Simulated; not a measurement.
# C6H10O2: a spread of methods and bases, part 2 of 2

Gaussian basis; the settings change from run to run.

## 7. wB97/def2-TZVPD

Set apart from the defaults: multiplicity 3, a point charge of 1.00 e beside it.

File in.yaml:

```yaml
crystal:
  periodic: [false, false, false]
  atoms:
    - {symbol: C, position_ang: [0.838765, -2.833018, -1.325823]}
    - {symbol: O, position_ang: [-0.043344, -1.918428, -0.683805]}
    - {symbol: C, position_ang: [0.470294, -0.704378, -0.442277]}
    - {symbol: O, position_ang: [1.593702, -0.393191, -0.741288]}
    - {symbol: C, position_ang: [-0.508487, 0.199669, 0.237430]}
    - {symbol: C, position_ang: [-0.690512, 1.611177, -0.364614]}
    - {symbol: C, position_ang: [-0.726315, 2.178039, 1.065039]}
    - {symbol: C, position_ang: [-0.032223, 0.888967, 1.537198]}
    - {symbol: H, position_ang: [1.726212, -3.003988, -0.714793]}
    - {symbol: H, position_ang: [0.275629, -3.755849, -1.446470]}
    - {symbol: H, position_ang: [1.152288, -2.446953, -2.296794]}
    - {symbol: H, position_ang: [-1.462688, -0.308911, 0.376359]}
    - {symbol: H, position_ang: [0.218834, 1.909118, -0.889317]}
    - {symbol: H, position_ang: [-1.553762, 1.769772, -1.011740]}
    - {symbol: H, position_ang: [-0.219901, 3.125820, 1.249868]}
    - {symbol: H, position_ang: [-1.747952, 2.246194, 1.444854]}
    - {symbol: H, position_ang: [1.054035, 0.993650, 1.524502]}
    - {symbol: H, position_ang: [-0.344564, 0.442319, 2.481667]}
basis:
  gaussian: {orbitals: def2-TZVPD, point_charges: [{charge: 1.00, position_ang: [4.421, -0.568, -0.031]}]}
magnetization: {spin_polarized: true, initial_magnetization: 2}
hamiltonian: {xc: {name: wB97}}
output: {forces: true}
```

Run with:

```bash
> dft run in.yaml --threads 2 --pin off --events-out ev --progress --plain --max-ram 32768MiB --backend cuda --devices 0, --max-vram 18GiB
```

What it wrote:

```text
Functional definition: wB97
  name "wB97"
  cite "Chai & Head-Gordon, J. Chem. Phys. 128, 084106 (2008) doi:10.1063/1.2834918"
  cite "Becke, J. Chem. Phys. 107, 8554 (1997) doi:10.1063/1.475007"
  parameter omega = 0.4/bohr
  parameter cx1 = 1.13116
  parameter cx2 = -2.74915
  parameter cx3 = 12.0900
  parameter cx4 = -5.71642
  parameter css1 = -2.55352
  parameter css2 = 11.8926
  parameter css3 = -26.9452
  parameter css4 = 17.0927
  parameter cos1 = 3.99051
  parameter cos2 = -17.0066
  parameter cos3 = 1.07292
  parameter cos4 = 8.88211
  # The coefficients of nought are those of the uniform gas.
  exchange = spin_sum(e_x_unif_sr(omega)*poly(b97_u_x, 1, cx1, cx2, cx3, cx4)) + exact_x_lr(omega)
  correlation = spin_sum(e_c_pw_same_spin*poly(b97_u_same, 1, css1, css2, css3, css4))
      + integral(e_c_pw_opposite_spin*poly(b97_u_opposite, 1, cos1, cos2, cos3, cos4))
1922 factors; their error is unknown
902 factors; integrals over basis functions are off by at most 2.5e-5 eV
mean field evaluation 1: about -10465.3709 eV, gradient 4.6e1 eV
mean field evaluation 2: about -10451.9830 eV, gradient 7.8e1 eV
mean field evaluation 4: about -10476.6382 eV, gradient 8.0e0 eV
mean field evaluation 8: about -10477.6059 eV, gradient 3.5e0 eV
mean field evaluation 16: about -10478.5252 eV, gradient 7.1e-2 eV
mean field evaluation 32: about -10476.3543 eV, gradient 1.6e1 eV
a density is far from that of the atoms, so the factors are made again for it
2808 factors; integrals over basis functions are off by at most 8.9e-4 eV
921 factors; integrals over basis functions are off by at most 2.5e-5 eV
mean field -10478.40575354 eV, -385.0743089241 hartree, gradient 2.4e-5 eV, S^2 2.007136; 0 other end points of the search recorded, 0 dependent functions left out
the calculation of the forces begins
reference -10478.40575610 eV, -385.0743090180 hartree; 32, 30 occupied and 360, 362 virtual orbitals, 2808 factors
Total energy: -10478.40575610 eV, -385.0743090180 hartree
Atom 0 at     0.838765    -2.833018    -1.325823 Å, force     1.095029    -1.010602    -0.677709 eV/Å
Atom 1 at    -0.043344    -1.918428    -0.683805 Å, force     0.895210     2.399304     0.692324 eV/Å
Atom 2 at     0.470294    -0.704378    -0.442277 Å, force    -3.854701    -2.611651    -0.276011 eV/Å
Atom 3 at     1.593702    -0.393191    -0.741288 Å, force     2.871739     0.431166     0.490393 eV/Å
Atom 4 at    -0.508487     0.199669     0.237430 Å, force    -0.245590     1.431830     0.564000 eV/Å
Atom 5 at    -0.690512     1.611177    -0.364614 Å, force     0.176817     0.169097    -0.400935 eV/Å
Atom 6 at    -0.726315     2.178039     1.065039 Å, force    -0.179871    -0.153227     0.036374 eV/Å
Atom 7 at    -0.032223     0.888967     1.537198 Å, force     0.542408    -0.153974     0.168469 eV/Å
Atom 8 at     1.726212    -3.003988    -0.714793 Å, force    -0.064069    -0.042669     0.177490 eV/Å
Atom 9 at     0.275629    -3.755849    -1.446470 Å, force     0.041921     0.066490     0.121159 eV/Å
Atom 10 at     1.152288    -2.446953    -2.296794 Å, force    -0.203284     0.114329    -0.132289 eV/Å
Atom 11 at    -1.462688    -0.308911     0.376359 Å, force     0.223001    -0.514376    -0.239756 eV/Å
Atom 12 at     0.218834     1.909118    -0.889317 Å, force    -0.077298     0.119514    -0.167239 eV/Å
Atom 13 at    -1.553762     1.769772    -1.011740 Å, force     0.068962    -0.062969     0.014356 eV/Å
Atom 14 at    -0.219901     3.125820     1.249868 Å, force     0.065270    -0.099208    -0.032328 eV/Å
Atom 15 at    -1.747952     2.246194     1.444854 Å, force     0.035865    -0.045173    -0.009533 eV/Å
Atom 16 at     1.054035     0.993650     1.524502 Å, force     0.090895    -0.073291     0.149402 eV/Å
Atom 17 at    -0.344564     0.442319     2.481667 Å, force     0.024854     0.029144    -0.081620 eV/Å
Dipole moment:    -3.622113    -0.006621    -0.110652 e Å
```

Wall time 17 s (1 × H100 (card shared with other runs) with 2 threads of AMD EPYC 7R13, shared host); peak host memory 1.2 GiB.

Largest force 4.664 eV/Å, dipole 17.41 D, ⟨S²⟩ 2.007.

## 8. revPBE/def2-TZVP

Set apart from the defaults: charge -1, multiplicity 2, atoms shaken by 0.08 Å, a point charge of 2.00 e beside it, high accuracy.

File in.yaml:

```yaml
crystal:
  periodic: [false, false, false]
  atoms:
    - {symbol: C, position_ang: [0.916081, -2.865778, -1.325999]}
    - {symbol: O, position_ang: [-0.131450, -1.900750, -0.760790]}
    - {symbol: C, position_ang: [0.530663, -0.591352, -0.618404]}
    - {symbol: O, position_ang: [1.558695, -0.421664, -0.721351]}
    - {symbol: C, position_ang: [-0.540044, 0.177030, 0.325007]}
    - {symbol: C, position_ang: [-0.691655, 1.751591, -0.384352]}
    - {symbol: C, position_ang: [-0.756406, 2.148724, 1.122197]}
    - {symbol: C, position_ang: [-0.027259, 0.976423, 1.487883]}
    - {symbol: H, position_ang: [1.564126, -2.779576, -0.707440]}
    - {symbol: H, position_ang: [0.146338, -3.766893, -1.446707]}
    - {symbol: H, position_ang: [1.103362, -2.398694, -2.318897]}
    - {symbol: H, position_ang: [-1.458838, -0.230138, 0.484163]}
    - {symbol: H, position_ang: [0.295494, 1.850384, -0.895772]}
    - {symbol: H, position_ang: [-1.500633, 1.601210, -0.970389]}
    - {symbol: H, position_ang: [-0.252005, 3.203253, 1.232906]}
    - {symbol: H, position_ang: [-1.717862, 2.210556, 1.530652]}
    - {symbol: H, position_ang: [0.996838, 1.125165, 1.503406]}
    - {symbol: H, position_ang: [-0.246077, 0.349539, 2.463301]}
basis:
  gaussian: {orbitals: def2-TZVP, point_charges: [{charge: 2.00, position_ang: [5.896, 0.079, -0.542]}]}
total_charge: -1
magnetization: {spin_polarized: true, initial_magnetization: 1}
hamiltonian: {xc: {name: revPBE}}
accuracy: high
output: {forces: true}
```

The command is unchanged.

What it wrote:

```text
Functional definition: revPBE
  name "revPBE"
  cite "Zhang & Yang, Phys. Rev. Lett. 80, 890 (1998) doi:10.1103/PhysRevLett.80.890"
  cite "Perdew, Burke & Ernzerhof, Phys. Rev. Lett. 77, 3865 (1996) doi:10.1103/PhysRevLett.77.3865"
  parameter kappa = 1.245
  parameter beta = 0.06672455060314922
  exchange = pbe_x(kappa = kappa, mu = beta*pi^2/3)
  correlation = pbe_c(beta = beta)
5822 factors; integrals over basis functions are off by at most 5.5e-8 eV
mean field evaluation 1: about -10460.3067 eV, gradient 6.3e1 eV
mean field evaluation 2: about -10406.7862 eV, gradient 1.2e2 eV
mean field evaluation 4: about -10476.7215 eV, gradient 1.8e1 eV
mean field evaluation 8: about -10478.2288 eV, gradient 4.8e-1 eV
mean field evaluation 16: about -10478.2141 eV, gradient 9.7e-3 eV
mean field evaluation 32: about -10478.2141 eV, gradient 2.6e-7 eV
mean field -10478.21409212 eV, -385.0672654967 hartree, gradient 2.9e-8 eV, S^2 0.752054; 6 other end points of the search recorded, 0 dependent functions left out
the calculation of the forces begins
reference -10478.21409852 eV, -385.0672657320 hartree; 32, 31 occupied and 276, 277 virtual orbitals, 5822 factors
Total energy: -10478.21409852 eV, -385.0672657320 hartree
Atom 0 at     0.916081    -2.865778    -1.325999 Å, force   -12.511855    -0.540060    -7.887636 eV/Å
Atom 1 at    -0.131450    -1.900750    -0.760790 Å, force     1.356796    -0.836784    -0.343759 eV/Å
Atom 2 at     0.530663    -0.591352    -0.618404 Å, force   -26.843839    -3.972688     3.378618 eV/Å
Atom 3 at     1.558695    -0.421664    -0.721351 Å, force    25.933431     4.200918    -2.150467 eV/Å
Atom 4 at    -0.540044     0.177030     0.325007 Å, force     4.511815     3.016197    -3.323469 eV/Å
Atom 5 at    -0.691655     1.751591    -0.384352 Å, force     2.134884    -2.819450     2.793683 eV/Å
Atom 6 at    -0.756406     2.148724     1.122197 Å, force     1.084050     4.674829    -1.767050 eV/Å
Atom 7 at    -0.027259     0.976423     1.487883 Å, force    -1.301661    -4.347819     3.708839 eV/Å
Atom 8 at     1.564126    -2.779576    -0.707440 Å, force     8.943030    -0.202114     7.568109 eV/Å
Atom 9 at     0.146338    -3.766893    -1.446707 Å, force     2.381825     1.059456     0.427291 eV/Å
Atom 10 at     1.103362    -2.398694    -2.318897 Å, force     0.659271    -0.513065    -0.156860 eV/Å
Atom 11 at    -1.458838    -0.230138     0.484163 Å, force    -2.608428    -1.560267     0.145786 eV/Å
Atom 12 at     0.295494     1.850384    -0.895772 Å, force    -0.608610     0.550454     0.212938 eV/Å
Atom 13 at    -1.500633     1.601210    -0.970389 Å, force    -2.836453     0.680063    -2.340827 eV/Å
Atom 14 at    -0.252005     3.203253     1.232906 Å, force    -0.554612    -1.221384     0.449327 eV/Å
Atom 15 at    -1.717862     2.210556     1.530652 Å, force    -1.871823     0.192203     0.493358 eV/Å
Atom 16 at     0.996838     1.125165     1.503406 Å, force     3.132326     0.193705    -0.413227 eV/Å
Atom 17 at    -0.246077     0.349539     2.463301 Å, force     0.238837     1.532953    -0.836928 eV/Å
Dipole moment:    -1.140331    -0.030403     0.267508 e Å
```

It took 14 s on 1 × H100 (card shared with other runs) with 2 threads of AMD EPYC 7R13, shared host; peak host memory 1.5 GiB.

Largest force 27.346 eV/Å, ⟨S²⟩ 0.752.

## 9. B97/def2-TZVP

Set apart from the defaults: high accuracy.

File in.yaml:

```yaml
crystal:
  periodic: [false, false, false]
  atoms:
    - {symbol: C, position_ang: [0.838765, -2.833018, -1.325823]}
    - {symbol: O, position_ang: [-0.043344, -1.918428, -0.683805]}
    - {symbol: C, position_ang: [0.470294, -0.704378, -0.442277]}
    - {symbol: O, position_ang: [1.593702, -0.393191, -0.741288]}
    - {symbol: C, position_ang: [-0.508487, 0.199669, 0.237430]}
    - {symbol: C, position_ang: [-0.690512, 1.611177, -0.364614]}
    - {symbol: C, position_ang: [-0.726315, 2.178039, 1.065039]}
    - {symbol: C, position_ang: [-0.032223, 0.888967, 1.537198]}
    - {symbol: H, position_ang: [1.726212, -3.003988, -0.714793]}
    - {symbol: H, position_ang: [0.275629, -3.755849, -1.446470]}
    - {symbol: H, position_ang: [1.152288, -2.446953, -2.296794]}
    - {symbol: H, position_ang: [-1.462688, -0.308911, 0.376359]}
    - {symbol: H, position_ang: [0.218834, 1.909118, -0.889317]}
    - {symbol: H, position_ang: [-1.553762, 1.769772, -1.011740]}
    - {symbol: H, position_ang: [-0.219901, 3.125820, 1.249868]}
    - {symbol: H, position_ang: [-1.747952, 2.246194, 1.444854]}
    - {symbol: H, position_ang: [1.054035, 0.993650, 1.524502]}
    - {symbol: H, position_ang: [-0.344564, 0.442319, 2.481667]}
basis:
  gaussian: {orbitals: def2-TZVP}
hamiltonian: {xc: {name: B97}}
accuracy: high
```

Same command.

What it wrote:

```text
Functional definition: B97
  name "B97"
  cite "Becke, J. Chem. Phys. 107, 8554 (1997) doi:10.1063/1.475007"
  parameter cx = 0.1943
  parameter cx0 = 0.8094
  parameter cx1 = 0.5073
  parameter cx2 = 0.7481
  parameter css0 = 0.1737
  parameter css1 = 2.3487
  parameter css2 = -2.4868
  parameter cos0 = 0.9454
  parameter cos1 = 0.7471
  parameter cos2 = -4.5961
  exchange = spin_sum(e_x_unif_s*poly(b97_u_x, cx0, cx1, cx2)) + cx*exact_x
  correlation = spin_sum(e_c_pw_same_spin*poly(b97_u_same, css0, css1, css2))
      + integral(e_c_pw_opposite_spin*poly(b97_u_opposite, cos0, cos1, cos2))
5806 factors; integrals over basis functions are off by at most 4.5e-8 eV
mean field evaluation 1: about -10464.9334 eV, gradient 8.2e1 eV
mean field evaluation 2: about -10452.5592 eV, gradient 1.1e2 eV
mean field evaluation 4: about -10478.8346 eV, gradient 1.0e1 eV
mean field evaluation 8: about -10479.2951 eV, gradient 1.1e0 eV
mean field evaluation 16: about -10479.2973 eV, gradient 2.1e-4 eV
mean field -10479.29733530 eV, -385.1070739495 hartree, gradient 4.1e-8 eV, S^2 0.000000; 0 other end points of the search recorded, 0 dependent functions left out
reference -10479.29733837 eV, -385.1070740623 hartree; 31, 31 occupied and 277, 277 virtual orbitals, 5806 factors
Total energy: -10479.29733837 eV, -385.1070740623 hartree
```

It took 16 s on 1 × H100 (card shared with other runs) with 2 threads of AMD EPYC 7R13, shared host; peak host memory 1.6 GiB.

## 10. MP2/def2-TZVP

Options: charge -1, multiplicity 2, a grid of angular degree 47.

in.yaml, as its differences from that of step 9:

```diff
@@ -22,4 +22,6 @@
 basis:
-  gaussian: {orbitals: def2-TZVP}
-hamiltonian: {xc: {name: B97}}
-accuracy: high
+  gaussian: {orbitals: def2-TZVP, final_grid: {core_spheres: 20, valence_spheres: 16, degree: 47}}
+total_charge: -1
+magnetization: {spin_polarized: true, initial_magnetization: 1}
+hamiltonian: {xc: {name: HF}}
+correlation: {method: mp2}
```

The command is unchanged.

What it wrote:

```text
Functional definition: HF
  name "HF"
  cite "Fock, Z. Phys. 61, 126 (1930) doi:10.1007/BF01340294"
  parent pbe
  exchange = exact_x
  correlation = 0
2114 factors; integrals over basis functions are off by at most 1.3e-3 eV
mean field evaluation 1: about -10410.3457 eV, gradient 3.1e1 eV
mean field evaluation 2: about -10410.3512 eV, gradient 3.1e1 eV
mean field evaluation 4: about -10415.5234 eV, gradient 4.8e0 eV
mean field evaluation 8: about -10415.8572 eV, gradient 2.5e-1 eV
mean field evaluation 16: about -10415.1832 eV, gradient 1.5e0 eV
mean field evaluation 32: about -10415.2414 eV, gradient 6.2e-1 eV
mean field evaluation 64: about -10415.8564 eV, gradient 2.7e-1 eV
mean field -10415.85885584 eV, -382.7757528295 hartree, gradient 2.1e-6 eV, S^2 0.767335; 6 other end points of the search recorded, 0 dependent functions left out
8 core orbitals not correlated: weight in the atoms' cores, before any rotation towards them, 1.000 or more for the frozen orbitals, at most 0.000 for the correlated occupied ones
reference -10415.85885584 eV, -382.7757528295 hartree; 24, 23 occupied and 276, 277 virtual orbitals, 2114 factors
second order -39.68480098 eV of doubles, -0.00000000 eV of singles
Total energy: -10455.54365683 eV, -384.2341423663 hartree
```

It took 10 s on 1 × H100 (card shared with other runs) with 2 threads of AMD EPYC 7R13, shared host; peak host memory 0.86 GiB.

⟨S²⟩ 0.767.

## 11. The runs in one table

```
              level  charge  multiplicity               geometry  functions  energy (eV)   time
  r2SCAN/def2-mTZVP       0             1                 shaken        192   -10473.162  6.5 s
    revPBE0/cc-pVTZ       0             1                relaxed        380   -10477.793  2.8 s
   RPA/x2c-TZVPPall       0             1                 shaken        388   -10470.129  3.9 s
r2SCAN/x2c-TZVPPall       0             1                 scaled        388   -10464.201  7.5 s
      B3LYP/cc-pVDZ       0             1   scaled, point charge        162   -10461.623  5.5 s
    wB97/def2-TZVPD       0             3  relaxed, point charge        392   -10478.406   17 s
   revPBE/def2-TZVP      -1             2   shaken, point charge        308   -10478.214   14 s
      B97/def2-TZVP       0             1                relaxed        308   -10479.297   16 s
      MP2/def2-TZVP      -1             2                relaxed        308   -10455.544   10 s
```

## 12. Summary of results

This closing draws on all 2 parts.

| quantity | value |
| --- | --- |
| runs | 9 |
| quickest | revPBE0/cc-pVTZ, 2.8 s |
| slowest | wB97/def2-TZVPD, 17 s |
| spread of total energies, same state and geometry | 1.5 eV |

**Reading.** wB97/def2-TZVPD took 6 times as long as revPBE0/cc-pVTZ. The jobs differ in tasks and options as well as level. 
